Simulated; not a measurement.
**InP: response to strain**

Aim: deform InP (equal xy, yz and zx engineering shear strains of -2 %) and compute stress, forces and field gradients with LAPW, PAW and all-electron datasets made for the crystal.

Method: DFT PBEsol, scalar-relativistic.

### Step 1. The starting structure

It takes space group Fm-3m (No. 225, cubic). The conventional cell has a = 5.710 Å, b = 5.710 Å, c = 5.710 Å, α = 90.00°, β = 90.00°, γ = 90.00°. In (site symmetry m-3m) is surrounded by 6 P at 2.85 Å. P (site symmetry m-3m) has 6 In at 2.85 Å as nearest neighbours.

Structure file:

```cif
data_structure
_symmetry_space_group_name_H-M 'P 1'
_symmetry_Int_Tables_number 1
_cell_length_a 4.0376
_cell_length_b 4.0376
_cell_length_c 4.0376
_cell_angle_alpha 60.000
_cell_angle_beta 60.000
_cell_angle_gamma 60.000
_cell_volume 46.54
loop_
_atom_site_label
_atom_site_type_symbol
_atom_site_fract_x
_atom_site_fract_y
_atom_site_fract_z
_atom_site_occupancy
In1 In 0.00000 0.00000 0.00000 1
P1 P 0.50000 0.50000 0.50000 1
```

Atoms are numbered in the order of the input: In1, P2.

### Step 2. The deformed structure

Space group Fm-3m before, R-3m after.

### Step 3. LAPW, all electrons

File input.yaml:

```yaml
crystal:
  lattice:
    - [-0.0571, 2.82645, 2.82645]
    - [2.82645, -0.0571, 2.82645]
    - [2.82645, 2.82645, -0.0571]
  atoms:
    - { symbol: In, position: [0.0, 0.0, 0.0] }
    - { symbol: P, position: [0.5, 0.5, 0.5] }
kpoints:
  mp_grid: { grid: [11, 11, 11] }
  band_path:
    path:
      - [0.0, 0.0, 0.0]
      - [0.5, 0.5, 0.5]
      - [0.2551801333, 0.5, 0.7448198667]
      - [-0.2551801333, 0.2551801333, 0.5]
      - [0.0, 0.0, 0.5]
      - [0.0, 0.0, 0.0]
      - [-0.3775900666, 0.0, 0.3775900666]
      - [0.0, 0.3775900666, 0.6224099334]
      - [0.0, 0.5, 0.5]
    npoints: 5
scf:
  occupations: { method: fermi_dirac, width: 0.03 }
hamiltonian:
  xc: pbesol
  pseudopotentials: { kind: all_electron, lapw: { basis_error: 0.00025 } }
output:
  forces: true
  stress: true
  eigenvalues: true
```

On the command line:

```bash
$ dft run input.yaml --threads 1 --pin off --max-ram 3072MiB --backend cpu --events-out ev --progress --plain --runs-dir out
```

The log of the run (excerpt; [...] marks lines left out):

```text
LAPW: plane waves up to 7.486 Å⁻¹, error target 2.5e-4 eV per atom; small_component_spin mean_spin; P in spheres of 1.246 Å, 13 of its electrons in bands, Dirac shells []; In in spheres of 1.609 Å, 21 of its electrons in bands, Dirac shells []
[...]
Pseudopotentials: kind: all_electron
Pseudopotential: In, LAPW, valence charge 21, Koelling and Harmon's equation, gaussian nucleus
Pseudopotential: P, LAPW, valence charge 13, Koelling and Harmon's equation, gaussian nucleus
Functional definition: PBEsol
[...]
Crystal: 2 atoms, lattice volume = 46.528 Å³
Basis set: ecut = 213.5147017291814 eV, 331 PW (Γ), exchange–correlation at level 2
Bands: 21, of which v1, the nominal top of the filled ones, is band 17 counted from 1 (16 counted from 0)
Symmetry: 12 space group operations
Space group: R-3m (ITA 166), of the structure as read, at distance tolerance 3.6e-5 Å
k-points: 146 of 1331
[...]
SCF iter   1: F=—  HF=-169267.063221 eV  |F-HF|=—  |Δ(HF+E_count)|=         —  Δρ=2.57e-2  dr2=6.28e-1  ethr=1.84e-3  ⟨swp⟩=2.0  Hψ=20296  notcnv=0
[...]
the basis was enlarged: its passes take 392.3 KiB over the memory plan, 1 of 1 planned eigensolver slots
[...]
SCF iter   9: F=-169266.794703 eV  HF=-169266.794703 eV  |F-HF|=1.22e-8  |Δ(HF+E_count)|=   4.60e-8  Δρ=6.49e-6  dr2=2.88e-8  ethr=7.87e-10  ⟨swp⟩=2.0  Hψ=9010  notcnv=0
[...]
NSCF: frozen V_eff on 41 k-points
SCF converged after 9 iterations
Free energy (F): -169266.794703 eV
[...]
E sigma→0 (E₀):  -169266.793374 eV
Entropy (-TS):   -0.002657 eV (-1.328 meV/atom)
Fermi energy:    10.080526 eV
[...]
--- Forces (eV/Å), atoms counted from 1 ---
  atom   1  In     0.00000000     0.00000000     0.00000000
  atom   2  P     -0.00000000     0.00000000    -0.00000000
[...]
--- Stress (GPa, compression-positive) ---
       -8.206144       0.546039       0.546039
        0.546039      -8.206144       0.546039
        0.546039       0.546039      -8.206144
  P = ⅓ Tr σ = -8.2061 GPa (-82.061 kbar)
--- Band table (eV; the first three rows and the last of 146) ---
  k-point 0: bands = ["-157.4528", "-108.2037", "-108.2019", "-108.2019", "-104.7462", "-63.2742", "-63.2674", "-63.2674", "-3.9519", "-3.9519", "-3.9318", "-3.9318", "-3.9317", "-1.2898", "9.7882", "9.7882", "9.8571", "10.0675", "16.9628", "16.9628", "17.4039"]
[...]
```

Wall time 26 s (1 thread of Arm Neoverse V2, shared host); peak memory 0.55 GiB.

This run gives: pressure -8.21 GPa; no gap.

### Step 4. PAW with frozen cores

File input.yaml:

```yaml
crystal:
  lattice:
    - [-0.0571, 2.82645, 2.82645]
    - [2.82645, -0.0571, 2.82645]
    - [2.82645, 2.82645, -0.0571]
  atoms:
    - { symbol: In, position: [0.0, 0.0, 0.0] }
    - { symbol: P, position: [0.5, 0.5, 0.5] }
kpoints:
  mp_grid: { grid: [11, 11, 11] }
scf:
  occupations: { method: fermi_dirac, width: 0.03 }
hamiltonian:
  xc: pbesol
  pseudopotentials: { kind: paw }
output:
  forces: true
  stress: true
  eigenvalues: true
  efg: { contact_densities: true }
```

On the command line:

```bash
$ dft run input.yaml --threads 1 --pin off --max-ram 3072MiB --backend cpu --events-out ev --progress --plain --runs-dir out
```

The log of the run (excerpt; [...] marks lines left out):

```text
In: output.efg is read without spin–orbit coupling, which moves field gradients at and beside such atoms by some per cent and up to a factor of two; PAW files take it under magnetization.noncollinear and magnetization.spin_orbit
[...]
Pseudopotentials: kind: paw
Pseudopotential: In, paw, valence charge 13, recommended cutoff 420 eV (normal)
Pseudopotential: P, paw, valence charge 5, recommended cutoff 420 eV (normal)
Functional definition: PBEsol
[...]
Crystal: 2 atoms, lattice volume = 46.528 Å³
Basis set: ecut = 420 eV, 911 PW (Γ), exchange–correlation on 54×54×54 points (8 copies of the dense FFT grid, shifted against one another)
Bands: 13, of which v1, the nominal top of the filled ones, is band 9 counted from 1 (8 counted from 0)
Symmetry: 12 space group operations
Space group: R-3m (ITA 166), of the structure as read, at distance tolerance 3.6e-5 Å
k-points: 146 of 1331
[...]
Fermi energy:    7.803985 eV
[...]
--- Forces (eV/Å), atoms counted from 1 ---
  atom   1  In     0.00000000    -0.00000000     0.00000000
  atom   2  P     -0.00000000     0.00000000    -0.00000000
[...]
--- Stress (GPa, compression-positive) ---
       -8.220044       0.546520       0.546520
        0.546520      -8.220044       0.546520
        0.546520       0.546520      -8.220044
  P = ⅓ Tr σ = -8.2200 GPa (-82.200 kbar)
--- PAW observables at the nuclei: V_zz in 10²¹ V/m², potentials from the cell's mean, atoms counted from 1 ---
  atom   1  In V_zz =    +0.902851   η = 0.0000   by run symmetry: allowed
            electrostatic potential = -7937.230230 V   contact ρ = 1131369.042748 e/Å³
  atom   2  P  V_zz =    +0.096731   η = 0.0000   by run symmetry: allowed
            electrostatic potential = -1495.687241 V   contact ρ = 15969.070215 e/Å³
--- Band table (eV; the first three rows and the last of 146) ---
  k-point 0: bands = ["-6.2290", "-6.2290", "-6.2094", "-6.2085", "-6.2085", "-3.5660", "7.5119", "7.5119", "7.5813", "7.7912", "14.6860", "14.6860", "15.1269"]
[...]
```

Run time: 5.8 s. Hardware: 1 thread of Arm Neoverse V2, shared host; peak memory 0.4 GiB.

Result: pressure -8.22 GPa; no gap; Vzz In1 0.90 (η = 0.00), P2 0.10 (η = 0.00) (10²¹ V/m²).

### Step 5. Datasets made for this crystal

input.yaml: that of step 4 with these lines changed.

```diff
@@ -14,3 +14,3 @@
   xc: pbesol
-  pseudopotentials: { kind: paw }
+  pseudopotentials: { kind: all_electron, datasets: crystal }
 output:
```

On the command line:

```bash
$ dft run input.yaml --threads 1 --pin off --max-ram 3072MiB --backend cpu --events-out ev --progress --plain --runs-dir out
```

The log of the run (excerpt; [...] marks lines left out):

```text
[...]
In: output.efg is read without spin–orbit coupling, which moves field gradients at and beside such atoms by some per cent and up to a factor of two; PAW files take it under magnetization.noncollinear and magnetization.spin_orbit
[...]
Pseudopotentials: kind: all_electron
Pseudopotential: In, paw, valence charge 13, recommended cutoff 240 eV (normal), Koelling and Harmon's equation, gaussian nucleus
Pseudopotential: P, paw, valence charge 5, recommended cutoff 240 eV (normal), Koelling and Harmon's equation, gaussian nucleus
Functional definition: PBEsol
[...]
Crystal: 2 atoms, lattice volume = 46.528 Å³
Basis set: ecut = 240 eV, 393 PW (Γ), exchange–correlation on 48×48×48 points (8 copies of the dense FFT grid, shifted against one another)
Bands: 13, of which v1, the nominal top of the filled ones, is band 9 counted from 1 (8 counted from 0)
Symmetry: 12 space group operations
[...]
--- Forces (eV/Å), atoms counted from 1 ---
  atom   1  In    -0.00000000     0.00000000     0.00000000
  atom   2  P      0.00000000    -0.00000000     0.00000000
[...]
--- Stress (GPa, compression-positive) ---
       -8.204895       0.545992       0.545992
        0.545992      -8.204895       0.545992
        0.545992       0.545992      -8.204895
  P = ⅓ Tr σ = -8.2049 GPa (-82.049 kbar)
--- PAW observables at the nuclei: V_zz in 10²¹ V/m², potentials from the cell's mean, atoms counted from 1 ---
  atom   1  In V_zz =    +0.909179   η = 0.0000   by run symmetry: allowed
            electrostatic potential = -7935.278231 V   contact ρ = 1131299.131380 e/Å³
  atom   2  P  V_zz =    +0.098577   η = 0.0000   by run symmetry: allowed
            electrostatic potential = -1494.311052 V   contact ρ = 15981.909390 e/Å³
--- Band table (eV; the first three rows and the last of 146) ---
  k-point 0: bands = ["-3.9518", "-3.9518", "-3.9317", "-3.9317", "-3.9316", "-1.2898", "9.7883", "9.7883", "9.8571", "10.0675", "16.9629"]
[...]
```

Wall time 8.6 s (1 thread of Arm Neoverse V2, shared host); peak memory 0.48 GiB.

Result: pressure -8.20 GPa; no gap; Vzz In1 0.91 (η = 0.00), P2 0.10 (η = 0.00) (10²¹ V/m²).

### Step 6. Stress and forces compared

Stress (GPa, compression positive):

```tsv
method	xx	yy	zz	yz	xz	xy
LAPW	-8.21	-8.21	-8.21	0.55	0.55	0.55
PAW	-8.22	-8.22	-8.22	0.55	0.55	0.55
crystal datasets	-8.20	-8.20	-8.20	0.55	0.55	0.55
```

| method | pressure (GPa) | Vzz In1 (10²¹ V/m²) | Vzz P2 (10²¹ V/m²) | SCF cycles, all passes |
| --- | --- | --- | --- | --- |
| LAPW | -8.21 | – | – | 9 |
| PAW | -8.22 | 0.90 | 0.10 | 7 |
| crystal datasets | -8.20 | 0.91 | 0.10 | 8 |

### Step 7. Outcome

```
                                 quantity                                              value
                                 pressure  LAPW -8.21, PAW -8.22, crystal datasets -8.20 GPa
largest shear or deviatoric stress (LAPW)                                           0.55 GPa
```

The largest part of the stress beyond the pressure is 0.55 GPa in size; the atoms are carried along and not relaxed. No run of the undeformed cell stands beside it, so the pressure holds what the given cell had before the change. PAW: stress within 0.01 GPa of LAPW. Crystal datasets: stress within 0.01 GPa of LAPW.
